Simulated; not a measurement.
# C₂H₇AlS: a spread of methods and bases, part 2 of 2

Gaussian basis; the settings change from run to run. The steps go on from the part before.

### 7 r2SCAN50/def2-TZVPD

Set apart from the defaults: D3(BJ) with three-body dispersion, high accuracy.

Input file in.yaml:

```yaml
crystal:
  periodic: [false, false, false]
  atoms:
    - {symbol: C, position_ang: [-0.714880, 1.194087, -0.650276]}
    - {symbol: C, position_ang: [-0.490596, -0.109062, 0.083763]}
    - {symbol: Al, position_ang: [1.135613, -0.428638, 1.138947]}
    - {symbol: S, position_ang: [0.423449, -1.291227, -1.056383]}
    - {symbol: H, position_ang: [0.227538, 1.646392, -0.972096]}
    - {symbol: H, position_ang: [-1.193260, 1.904665, 0.029069]}
    - {symbol: H, position_ang: [-1.354759, 1.084175, -1.531732]}
    - {symbol: H, position_ang: [-1.427396, -0.594389, 0.353213]}
    - {symbol: H, position_ang: [1.146777, -1.639276, 2.165147]}
    - {symbol: H, position_ang: [2.315849, 0.616332, 0.966468]}
    - {symbol: H, position_ang: [-0.003036, -2.439958, -0.505418]}
basis:
  gaussian: {orbitals: def2-TZVPD}
hamiltonian: {xc: {name: r2SCAN50}, dispersion: d3bjatm}
accuracy: high
output: {forces: true}
```

The run is started by

```console
$ dft run in.yaml --threads 2 --pin off --events-out ev --progress --plain --max-ram 4352MiB
```

Standard output, cut to the lines that bear on the results:

```text
Functional definition: r2SCAN50
  name "r2SCAN50"
  cite "Bursch, Neugebauer, Ehlert & Grimme, J. Chem. Phys. 156, 134105 (2022) doi:10.1063/5.0086040"
  cite "Furness, Kaplan, Ning, Perdew & Sun, J. Phys. Chem. Lett. 11, 8208 (2020) doi:10.1021/acs.jpclett.0c02405"
  cite "Furness, Kaplan, Ning, Perdew & Sun, J. Phys. Chem. Lett. 11, 9248 (2020) doi:10.1021/acs.jpclett.0c03077"
  parent r2scan
[...]
3832 factors; integrals over basis functions are off by at most 4.0e-9 eV
[...]
mean field -19617.99027355 eV, -720.9478450016 hartree, gradient 3.6e-8 eV, S^2 0.000000; 0 other end points of the search recorded, 0 dependent functions left out
[...]
reference -19617.99027462 eV, -720.9478450410 hartree; 24, 24 occupied and 202, 202 virtual orbitals, 3832 factors
Total energy: -19618.08203172 eV, -720.9512170521 hartree
[...]
Atom 1 at    -0.490596    -0.109062     0.083763 Å, force    -0.029827    -0.071828    -0.005472 eV/Å
Atom 2 at     1.135613    -0.428638     1.138947 Å, force    -0.060157    -0.006418    -0.097256 eV/Å
Atom 3 at     0.423449    -1.291227    -1.056383 Å, force    -0.216508    -0.119760     0.305655 eV/Å
Atom 4 at     0.227538     1.646392    -0.972096 Å, force    -0.255237    -0.143647     0.091553 eV/Å
Atom 5 at    -1.193260     1.904665     0.029069 Å, force     0.134650    -0.207320    -0.187418 eV/Å
Atom 6 at    -1.354759     1.084175    -1.531732 Å, force     0.187954     0.016678     0.256960 eV/Å
Atom 7 at    -1.427396    -0.594389     0.353213 Å, force     0.277022     0.136535    -0.102698 eV/Å
Atom 8 at     1.146777    -1.639276     2.165147 Å, force    -0.002513     0.135376    -0.102899 eV/Å
Atom 9 at     2.315849     0.616332     0.966468 Å, force    -0.127164    -0.103528     0.029631 eV/Å
Atom 10 at    -0.003036    -2.439958    -0.505418 Å, force     0.107889     0.277350    -0.143825 eV/Å
Dipole moment:    -0.371360    -0.031156    -0.089210 e Å
```

Run time: 44 s. Hardware: 2 threads of Arm Neoverse V1, shared host; peak memory 1.6 GiB.

Largest force 0.393 eV/Å, dipole 1.84 D.

### 8 wB97X/ANO-RCC-VTZP

Options: high accuracy.

in.yaml, as its differences from that of step 7:

```diff
@@ -15,4 +15,4 @@
 basis:
-  gaussian: {orbitals: def2-TZVPD}
-hamiltonian: {xc: {name: r2SCAN50}, dispersion: d3bjatm}
+  gaussian: {orbitals: ANO-RCC-VTZP}
+hamiltonian: {xc: {name: wB97X}}
 accuracy: high
```

The command is unchanged.

Standard output, cut to the lines that bear on the results:

```text
Functional definition: wB97X
  name "wB97X"
  cite "Chai & Head-Gordon, J. Chem. Phys. 128, 084106 (2008) doi:10.1063/1.2834918"
  cite "Becke, J. Chem. Phys. 107, 8554 (1997) doi:10.1063/1.475007"
[...]
  # The coefficients of nought are those of the uniform gas.
[...]
      + exact_x_lr(omega)
[...]
      + integral(e_c_pw_opposite_spin*poly(b97_u_opposite, 1, cos1, cos2, cos3, cos4))
4343 factors; integrals over basis functions are off by at most 3.5e-9 eV
702 factors; integrals over basis functions are off by at most 1.7e-9 eV
[...]
mean field -19663.81484980 eV, -722.6318671176 hartree, gradient 6.3e-8 eV, S^2 0.000000; 0 other end points of the search recorded, 0 dependent functions left out
[...]
reference -19663.81484374 eV, -722.6318668950 hartree; 24, 24 occupied and 202, 202 virtual orbitals, 4343 factors
Total energy: -19663.81484374 eV, -722.6318668950 hartree
[...]
Atom 1 at    -0.490596    -0.109062     0.083763 Å, force     0.060293    -0.184306     0.111479 eV/Å
Atom 2 at     1.135613    -0.428638     1.138947 Å, force    -0.016819     0.033403     0.025963 eV/Å
Atom 3 at     0.423449    -1.291227    -1.056383 Å, force    -0.081212    -0.120773     0.036908 eV/Å
Atom 4 at     0.227538     1.646392    -0.972096 Å, force    -0.038600    -0.023511     0.009907 eV/Å
Atom 5 at    -1.193260     1.904665     0.029069 Å, force     0.028550    -0.037612    -0.052502 eV/Å
Atom 6 at    -1.354759     1.084175    -1.531732 Å, force     0.043215    -0.001105     0.055120 eV/Å
Atom 7 at    -1.427396    -0.594389     0.353213 Å, force     0.067221     0.041431    -0.023454 eV/Å
Atom 8 at     1.146777    -1.639276     2.165147 Å, force     0.012417     0.076878    -0.054709 eV/Å
Atom 9 at     2.315849     0.616332     0.966468 Å, force    -0.060716    -0.060350     0.024450 eV/Å
Atom 10 at    -0.003036    -2.439958    -0.505418 Å, force     0.040044     0.101926    -0.073447 eV/Å
Dipole moment:    -0.369520    -0.034158    -0.095742 e Å
```

It took 7.3 min on 2 threads of Arm Neoverse V1, shared host; peak memory 2.4 GiB.

Largest force 0.224 eV/Å, dipole 1.84 D.

### 9 wB97X/x2c-TZVPPall

Options: a point charge of 2.00 e beside it.

in.yaml, as its differences from that of step 8:

```diff
@@ -15,5 +15,3 @@
 basis:
-  gaussian: {orbitals: ANO-RCC-VTZP}
+  gaussian: {orbitals: x2c-TZVPPall, point_charges: [{charge: 2.00, position_ang: [7.092, -0.457, 0.968]}]}
 hamiltonian: {xc: {name: wB97X}}
-accuracy: high
-output: {forces: true}
```

Same command.

Standard output, cut to the lines that bear on the results:

```text
Functional definition: wB97X
  name "wB97X"
  cite "Chai & Head-Gordon, J. Chem. Phys. 128, 084106 (2008) doi:10.1063/1.2834918"
  cite "Becke, J. Chem. Phys. 107, 8554 (1997) doi:10.1063/1.475007"
[...]
  # The coefficients of nought are those of the uniform gas.
[...]
      + exact_x_lr(omega)
[...]
      + integral(e_c_pw_opposite_spin*poly(b97_u_opposite, 1, cos1, cos2, cos3, cos4))
1344 factors; their error is unknown
333 factors; integrals over basis functions are off by at most 1.1e-5 eV
[...]
mean field -19663.84929971 eV, -722.6331331287 hartree, gradient 4.9e-5 eV, S^2 0.000000; 0 other end points of the search recorded, 0 dependent functions left out
reference -19663.84926088 eV, -722.6331317017 hartree; 24, 24 occupied and 220, 220 virtual orbitals, 1344 factors
Total energy: -19663.84926088 eV, -722.6331317017 hartree
Relativity: scalar
```

Wall time 13 s (2 threads of Arm Neoverse V1, shared host); peak memory 0.6 GiB.

### 10 PBE0/def2-TZVPD

Set apart from the defaults: atoms shaken by 0.03 Å, density fitting with def2-universal-jkfit, D3(BJ) with three-body dispersion.

Input file in.yaml:

```yaml
crystal:
  periodic: [false, false, false]
  atoms:
    - {symbol: C, position_ang: [-0.751710, 1.164205, -0.641902]}
    - {symbol: C, position_ang: [-0.500276, -0.117392, 0.093133]}
    - {symbol: Al, position_ang: [1.171690, -0.386009, 1.056376]}
    - {symbol: S, position_ang: [0.400451, -1.298672, -1.036724]}
    - {symbol: H, position_ang: [0.235587, 1.620687, -0.995475]}
    - {symbol: H, position_ang: [-1.210033, 1.896812, 0.076799]}
    - {symbol: H, position_ang: [-1.373985, 1.063005, -1.541322]}
    - {symbol: H, position_ang: [-1.509911, -0.625357, 0.355755]}
    - {symbol: H, position_ang: [1.161044, -1.662955, 2.137809]}
    - {symbol: H, position_ang: [2.331394, 0.551511, 0.975271]}
    - {symbol: H, position_ang: [0.000375, -2.429003, -0.510184]}
basis:
  gaussian: {orbitals: def2-TZVPD, fitting: {mean_field: def2-universal-jkfit}}
hamiltonian: {xc: {name: PBE0}, dispersion: d3bjatm}
output: {forces: true}
```

Launched as before.

Standard output, cut to the lines that bear on the results:

```text
Functional definition: PBE0
  name "PBE0"
  cite "Adamo & Barone, J. Chem. Phys. 110, 6158 (1999) doi:10.1063/1.478522"
  cite "Perdew, Burke & Ernzerhof, Phys. Rev. Lett. 77, 3865 (1996) doi:10.1103/PhysRevLett.77.3865"
  parent pbe
[...]
532 factors; integrals over basis functions are off by at most 7.6e-1 eV
[...]
mean field -19611.65586254 eV, -720.7150596907 hartree, gradient 4.0e-5 eV, S^2 0.000000; 0 other end points of the search recorded, 0 dependent functions left out
[...]
reference -19611.65591164 eV, -720.7150614948 hartree; 24, 24 occupied and 202, 202 virtual orbitals, 532 factors
Total energy: -19611.87915955 eV, -720.7232657044 hartree
Atom 0 at    -0.751710     1.164205    -0.641902 Å, force     1.012163     1.366705    -0.195715 eV/Å
Atom 1 at    -0.500276    -0.117392     0.093133 Å, force    -2.030510    -0.881264     0.355714 eV/Å
Atom 2 at     1.171690    -0.386009     1.056376 Å, force    -0.982689    -1.899827     1.279738 eV/Å
Atom 3 at     0.400451    -1.298672    -1.036724 Å, force     0.368206     0.710599    -0.842735 eV/Å
Atom 4 at     0.235587     1.620687    -0.995475 Å, force    -1.184341    -0.408424     0.461091 eV/Å
Atom 5 at    -1.210033     1.896812     0.076799 Å, force     0.320748    -0.561658    -0.747212 eV/Å
Atom 6 at    -1.373985     1.063005    -1.541322 Å, force    -0.083353     0.025418     0.238238 eV/Å
Atom 7 at    -1.509911    -0.625357     0.355755 Å, force     1.803753     0.771615    -0.209003 eV/Å
Atom 8 at     1.161044    -1.662955     2.137809 Å, force     0.026951     0.673535    -0.574987 eV/Å
Atom 9 at     2.331394     0.551511     0.975271 Å, force     1.020208     0.999182    -0.239636 eV/Å
Atom 10 at     0.000375    -2.429003    -0.510184 Å, force    -0.271136    -0.795882     0.474507 eV/Å
Dipole moment:    -0.353159     0.026025    -0.204120 e Å
```

It took 4.5 s on 2 threads of Arm Neoverse V1, shared host.

Largest force 2.493 eV/Å, dipole 1.96 D.

### 11 The runs in one table

```csv
level,charge,multiplicity,geometry,functions,energy (eV),time
wB97/STO-3G,1,2,shaken,35,-19380.038,19 s
B3LYP5/def2-TZVP,0,1,relaxed,178,-19617.975,22 s
r2SCAN0/def2-TZVPD,0,1,shaken,226,-19606.967,9 s
CCSD/aug-cc-pVDZ,0,1,relaxed,163,-19587.631,52 s
wB97M-V/6-31++G**,0,3,relaxed,126,-19611.987,55 s
r2SCAN50/def2-TZVPD,0,1,relaxed,226,-19618.082,44 s
wB97X/ANO-RCC-VTZP,0,1,relaxed,226,-19663.815,7.3 min
wB97X/x2c-TZVPPall,0,1,"relaxed, point charge",244,-19663.849,13 s
PBE0/def2-TZVPD,0,1,shaken,226,-19611.879,4.5 s
```

### 12 What came out

What follows sums up all 2 parts.

| quantity | value |
| --- | --- |
| runs | 9 |
| quickest | PBE0/def2-TZVPD, 4.5 s |
| slowest | wB97X/ANO-RCC-VTZP, 7.3 min |
| spread of total energies, same state and geometry | 76.2 eV |
| dipole, same state and geometry | 1.84 to 1.84 D |

In words: wB97X/ANO-RCC-VTZP took 99 times as long as PBE0/def2-TZVPD. The jobs differ in tasks and options as well as level. The totals spread over 76 eV; they can't be compared across methods or bases. Some of these runs are scalar-relativistic and others not, which shifts the totals of all-electron atoms past neon by eV; core potentials, where a basis has them, take the core out of the total altogether. At the PBE0-D4/def2-TZVP geometry and in the same state, runs without warnings or point charges leave forces up to 0.39 eV/Å (r2SCAN50/def2-TZVPD), against 2.5 eV/Å where the atoms were moved.
